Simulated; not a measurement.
# CH₆BNOSi: one molecule under many settings

Aim: run CH₆BNOSi under a spread of inputs, and see what each costs and gives.

Program: an electronic-structure code, Gaussian basis. Level of theory: the settings change from run to run. These are calculated values, not measurements.

## Step 1: The geometry

The geometry comes from an earlier relaxation with PBE0-D4 in a triple-zeta def2 set; it is a stationary point, not always the lowest conformer.

SMILES `B[Si]1(O)CN1`, 11 atoms, charge 0, spin multiplicity 1.

Atoms are counted from 1 here; the program's logs count them from 0.

Bond lengths: B1–Si2 1.979 Å, B1–H6 1.193 Å, B1–H7 1.194 Å, Si2–O3 1.645 Å, Si2–C4 1.852 Å, Si2–N5 1.715 Å, O3–H8 0.959 Å, C4–N5 1.490 Å, C4–H9 1.087 Å, C4–H10 1.092 Å, N5–H11 1.008 Å. Angles: Si2–B1–H6 119.2°, Si2–B1–H7 121.6°, H6–B1–H7 119.0°, B1–Si2–O3 112.1°, B1–Si2–C4 120.6°, B1–Si2–N5 120.1°, O3–Si2–C4 119.8°, O3–Si2–N5 121.5°, C4–Si2–N5 49.2°, Si2–O3–H8 118.1°, Si2–C4–N5 60.6°, Si2–C4–H9 126.1°, Si2–C4–H10 115.5°, N5–C4–H9 115.0°, N5–C4–H10 117.2°, H9–C4–H10 112.6°, Si2–N5–C4 70.2°, Si2–N5–H11 129.5° and more.

## Step 2: revPBE/def2-TZVPD

This run has multiplicity 3, high accuracy, the search for lower states set to full.

File in.yaml:

```yaml
crystal:
  periodic: [false, false, false]
  atoms:
    - {symbol: B, position_ang: [-0.678082, 1.709243, 1.022849]}
    - {symbol: Si, position_ang: [0.296093, 0.304829, 0.025654]}
    - {symbol: O, position_ang: [1.570396, 0.914451, -0.818014]}
    - {symbol: C, position_ang: [-0.592843, -1.191435, -0.606142]}
    - {symbol: N, position_ang: [0.286650, -1.314599, 0.590267]}
    - {symbol: H, position_ang: [-1.332004, 1.402066, 1.972665]}
    - {symbol: H, position_ang: [-0.708258, 2.840184, 0.641589]}
    - {symbol: H, position_ang: [2.058353, 0.320860, -1.391289]}
    - {symbol: H, position_ang: [-1.638602, -1.435538, -0.434860]}
    - {symbol: H, position_ang: [-0.215754, -1.600093, -1.546400]}
    - {symbol: H, position_ang: [1.019450, -2.006970, 0.564280]}
basis:
  gaussian: {orbitals: def2-TZVPD}
magnetization: {spin_polarized: true, initial_magnetization: 2}
hamiltonian: {xc: {name: revPBE}}
accuracy: high
scf: {lower_state_search: full}
output: {forces: true}
```

On the command line:

```console
$ dft run in.yaml --threads 4 --pin off --events-out ev --progress --plain --max-ram 10444MiB
```

The log of the run, cut to the lines that bear on the results:

```text
Functional definition: revPBE
  name "revPBE"
  cite "Zhang & Yang, Phys. Rev. Lett. 80, 890 (1998) doi:10.1103/PhysRevLett.80.890"
  cite "Perdew, Burke & Ernzerhof, Phys. Rev. Lett. 77, 3865 (1996) doi:10.1103/PhysRevLett.77.3865"
[...]
4101 factors; integrals over basis functions are off by at most 4.0e-9 eV
[...]
mean field -13221.88661093 eV, -485.8953708349 hartree, gradient 6.0e-8 eV, S^2 2.006447; 11 other end points of the search recorded, 0 dependent functions left out
[...]
reference -13221.88661860 eV, -485.8953711169 hartree; 24, 22 occupied and 224, 226 virtual orbitals, 4101 factors
Total energy: -13221.88661860 eV, -485.8953711169 hartree
Atom 0 at    -0.678082     1.709243     1.022849 Å, force    -0.417390     0.017427     0.104887 eV/Å
Atom 1 at     0.296093     0.304829     0.025654 Å, force    -0.631471     3.255045     1.631808 eV/Å
Atom 2 at     1.570396     0.914451    -0.818014 Å, force     0.041375     0.111568    -0.099299 eV/Å
Atom 3 at    -0.592843    -1.191435    -0.606142 Å, force    -0.100116    -1.893074    -0.552941 eV/Å
Atom 4 at     0.286650    -1.314599     0.590267 Å, force     0.028172    -0.358585    -0.210794 eV/Å
Atom 5 at    -1.332004     1.402066     1.972665 Å, force     0.009892    -0.525337     0.223652 eV/Å
Atom 6 at    -0.708258     2.840184     0.641589 Å, force     0.493546     0.194182    -0.454180 eV/Å
Atom 7 at     2.058353     0.320860    -1.391289 Å, force     0.513375    -0.392771    -0.369790 eV/Å
Atom 8 at    -1.638602    -1.435538    -0.434860 Å, force    -0.440855     0.671251     0.025475 eV/Å
Atom 9 at    -0.215754    -1.600093    -1.546400 Å, force     0.048036    -0.596379    -0.127063 eV/Å
Atom 10 at     1.019450    -2.006970     0.564280 Å, force     0.455436    -0.483327    -0.171755 eV/Å
Dipole moment:     0.435762    -1.077037    -0.654692 e Å
```

Wall time 55 s (4 threads of Arm Neoverse V2, shared host); peak memory 2 GiB.

Largest force 3.696 eV/Å, dipole 6.41 D, ⟨S²⟩ 2.006.

## Step 3: wPBEh/def2-TZVPD

Changes to in.yaml since step 2:

```diff
@@ -16,6 +16,2 @@
   gaussian: {orbitals: def2-TZVPD}
-magnetization: {spin_polarized: true, initial_magnetization: 2}
-hamiltonian: {xc: {name: revPBE}}
-accuracy: high
-scf: {lower_state_search: full}
-output: {forces: true}
+hamiltonian: {xc: {name: wPBEh}}
```

The command is unchanged.

The log of the run, cut to the lines that bear on the results:

```text
Functional definition: wPBEh
  name "wPBEh"
  cite "Heyd, Scuseria & Ernzerhof, J. Chem. Phys. 118, 8207 (2003) doi:10.1063/1.1564060"
  cite "Krukau, Vydrov, Izmaylov & Scuseria, J. Chem. Phys. 125, 224106 (2006) doi:10.1063/1.2404663"
  cite "Heyd & Scuseria, J. Chem. Phys. 120, 7274 (2004) doi:10.1063/1.1668634"
  cite "Ernzerhof & Perdew, J. Chem. Phys. 109, 3313 (1998) doi:10.1063/1.476928"
  cite "Perdew, Burke & Ernzerhof, Phys. Rev. Lett. 77, 3865 (1996) doi:10.1103/PhysRevLett.77.3865"
  parent pbe
[...]
1304 factors; their error is unknown
176 factors; integrals over basis functions are off by at most 3.8e-7 eV
[...]
mean field -13218.91557112 eV, -485.7861871357 hartree, gradient 8.0e-5 eV, S^2 0.000000; 0 other end points of the search recorded, 0 dependent functions left out
reference -13218.91563050 eV, -485.7861893179 hartree; 23, 23 occupied and 225, 225 virtual orbitals, 1304 factors
Total energy: -13218.91563050 eV, -485.7861893179 hartree
```

Run time: 3.4 s. Hardware: 4 threads of Arm Neoverse V2, shared host; peak memory 0.53 GiB.

## Step 4: wB97X/cc-pVDZ

This run has high accuracy.

Changes to in.yaml since step 3:

```diff
@@ -15,3 +15,4 @@
 basis:
-  gaussian: {orbitals: def2-TZVPD}
-hamiltonian: {xc: {name: wPBEh}}
+  gaussian: {orbitals: cc-pVDZ}
+hamiltonian: {xc: {name: wB97X}}
+accuracy: high
```

Launched as before.

The log of the run, cut to the lines that bear on the results:

```text
Functional definition: wB97X
  name "wB97X"
  cite "Chai & Head-Gordon, J. Chem. Phys. 128, 084106 (2008) doi:10.1063/1.2834918"
  cite "Becke, J. Chem. Phys. 107, 8554 (1997) doi:10.1063/1.475007"
[...]
  # The coefficients of nought are those of the uniform gas.
[...]
      + exact_x_lr(omega)
[...]
      + integral(e_c_pw_opposite_spin*poly(b97_u_opposite, 1, cos1, cos2, cos3, cos4))
2456 factors; integrals over basis functions are off by at most 3.8e-9 eV
437 factors; integrals over basis functions are off by at most 2.6e-9 eV
[...]
mean field -13223.20708690 eV, -485.9438974319 hartree, gradient 3.4e-8 eV, S^2 0.000000; 0 other end points of the search recorded, 0 dependent functions left out
reference -13223.20708357 eV, -485.9438973097 hartree; 23, 23 occupied and 81, 81 virtual orbitals, 2456 factors
Total energy: -13223.20708357 eV, -485.9438973097 hartree
```

It took 11 s on 4 threads of Arm Neoverse V2, shared host; peak memory 0.69 GiB.

## Step 5: RPA/cc-pVTZ

This run has charge +1, multiplicity 2, relativity set to none, correlated electrons set to all, high accuracy, the search for lower states set to off.

Changes to in.yaml since step 4:

```diff
@@ -15,4 +15,8 @@
 basis:
-  gaussian: {orbitals: cc-pVDZ}
-hamiltonian: {xc: {name: wB97X}}
+  gaussian: {orbitals: cc-pVTZ}
+total_charge: 1
+magnetization: {spin_polarized: true, initial_magnetization: 1}
+hamiltonian: {xc: {name: HF}, pseudopotentials: {relativity: none}}
+correlation: {method: rpa, electrons: all}
 accuracy: high
+scf: {lower_state_search: off}
```

The command is unchanged.

The log of the run:

```text
Functional definition: HF
  name "HF"
  cite "Fock, Z. Phys. 61, 126 (1930) doi:10.1007/BF01340294"
  parent pbe
  exchange = exact_x
  correlation = 0
these checks for a lower state are left out or cut short: stability, starts, cluster_reference, orbital_swaps, neighbouring_geometries, increment
4221 factors; integrals over basis functions are off by at most 1.3e-8 eV
mean field evaluation 1: about -13163.6974 eV, gradient 4.3e1 eV
mean field evaluation 2: about -13163.7104 eV, gradient 4.3e1 eV
mean field evaluation 4: about -13171.7699 eV, gradient 4.0e0 eV
mean field evaluation 8: about -13172.1812 eV, gradient 6.8e-1 eV
mean field evaluation 16: about -13172.4071 eV, gradient 1.0e-2 eV
mean field -13172.40709884 eV, -484.0770323043 hartree, gradient 1.9e-8 eV, S^2 0.769614; 0 other end points of the search recorded, 0 dependent functions left out
reference -13172.40709884 eV, -484.0770323043 hartree; 23, 22 occupied and 215, 216 virtual orbitals, 4221 factors
Total energy: -13202.67134110 eV, -485.1892226935 hartree
Checks for a lower state left out: stability, starts, cluster_reference, orbital_swaps, neighbouring_geometries, increment
```

It took 39 s on 4 threads of Arm Neoverse V2, shared host; peak memory 2.3 GiB.

⟨S²⟩ 0.770.

## Step 6: revPBE/def2-SVP

This run has coordinates scaled by 0.92.

File in.yaml:

```yaml
crystal:
  periodic: [false, false, false]
  atoms:
    - {symbol: B, position_ang: [-0.623835, 1.572504, 0.941021]}
    - {symbol: Si, position_ang: [0.272406, 0.280443, 0.023602]}
    - {symbol: O, position_ang: [1.444764, 0.841295, -0.752573]}
    - {symbol: C, position_ang: [-0.545415, -1.096120, -0.557651]}
    - {symbol: N, position_ang: [0.263718, -1.209431, 0.543046]}
    - {symbol: H, position_ang: [-1.225444, 1.289901, 1.814852]}
    - {symbol: H, position_ang: [-0.651598, 2.612969, 0.590262]}
    - {symbol: H, position_ang: [1.893685, 0.295192, -1.279986]}
    - {symbol: H, position_ang: [-1.507514, -1.320695, -0.400071]}
    - {symbol: H, position_ang: [-0.198494, -1.472086, -1.422688]}
    - {symbol: H, position_ang: [0.937894, -1.846413, 0.519137]}
basis:
  gaussian: {orbitals: def2-SVP}
hamiltonian: {xc: {name: revPBE}}
output: {forces: true}
```

The command is unchanged.

The log of the run, cut to the lines that bear on the results:

```text
Functional definition: revPBE
  name "revPBE"
  cite "Zhang & Yang, Phys. Rev. Lett. 80, 890 (1998) doi:10.1103/PhysRevLett.80.890"
  cite "Perdew, Burke & Ernzerhof, Phys. Rev. Lett. 77, 3865 (1996) doi:10.1103/PhysRevLett.77.3865"
[...]
1171 factors; their error is unknown
[...]
mean field -13211.59401358 eV, -485.5171248589 hartree, gradient 4.8e-5 eV, S^2 0.000000; 0 other end points of the search recorded, 0 dependent functions left out
[...]
reference -13211.59405808 eV, -485.5171264944 hartree; 23, 23 occupied and 81, 81 virtual orbitals, 1171 factors
Total energy: -13211.59405808 eV, -485.5171264944 hartree
Atom 0 at    -0.623835     1.572504     0.941021 Å, force     0.227955    -0.129040    -0.028616 eV/Å
Atom 1 at     0.272406     0.280443     0.023602 Å, force    -2.247867     4.851408     2.382436 eV/Å
Atom 2 at     1.444764     0.841295    -0.752573 Å, force     3.011600     6.052338    -0.621114 eV/Å
Atom 3 at    -0.545415    -1.096120    -0.557651 Å, force    -1.966610    -0.830313    -1.270750 eV/Å
Atom 4 at     0.263718    -1.209431     0.543046 Å, force    -0.984992    -2.505160     5.018933 eV/Å
Atom 5 at    -1.225444     1.289901     1.814852 Å, force    -2.012929    -0.800878     2.858893 eV/Å
Atom 6 at    -0.651598     2.612969     0.590262 Å, force    -0.172647     3.413164    -1.075232 eV/Å
Atom 7 at     1.893685     0.295192    -1.279986 Å, force     3.450313    -3.435411    -3.814864 eV/Å
Atom 8 at    -1.507514    -1.320695    -0.400071 Å, force    -4.705518    -1.020025     0.444735 eV/Å
Atom 9 at    -0.198494    -1.472086    -1.422688 Å, force     1.450964    -1.659504    -4.151650 eV/Å
Atom 10 at     0.937894    -1.846413     0.519137 Å, force     3.949731    -3.936578     0.257230 eV/Å
Dipole moment:     0.338966    -0.316250    -0.316660 e Å
```

It took 0.95 s on 4 threads of Arm Neoverse V2, shared host.

Largest force 6.789 eV/Å, dipole 2.70 D.

(Part 1 of 2 ends here.)
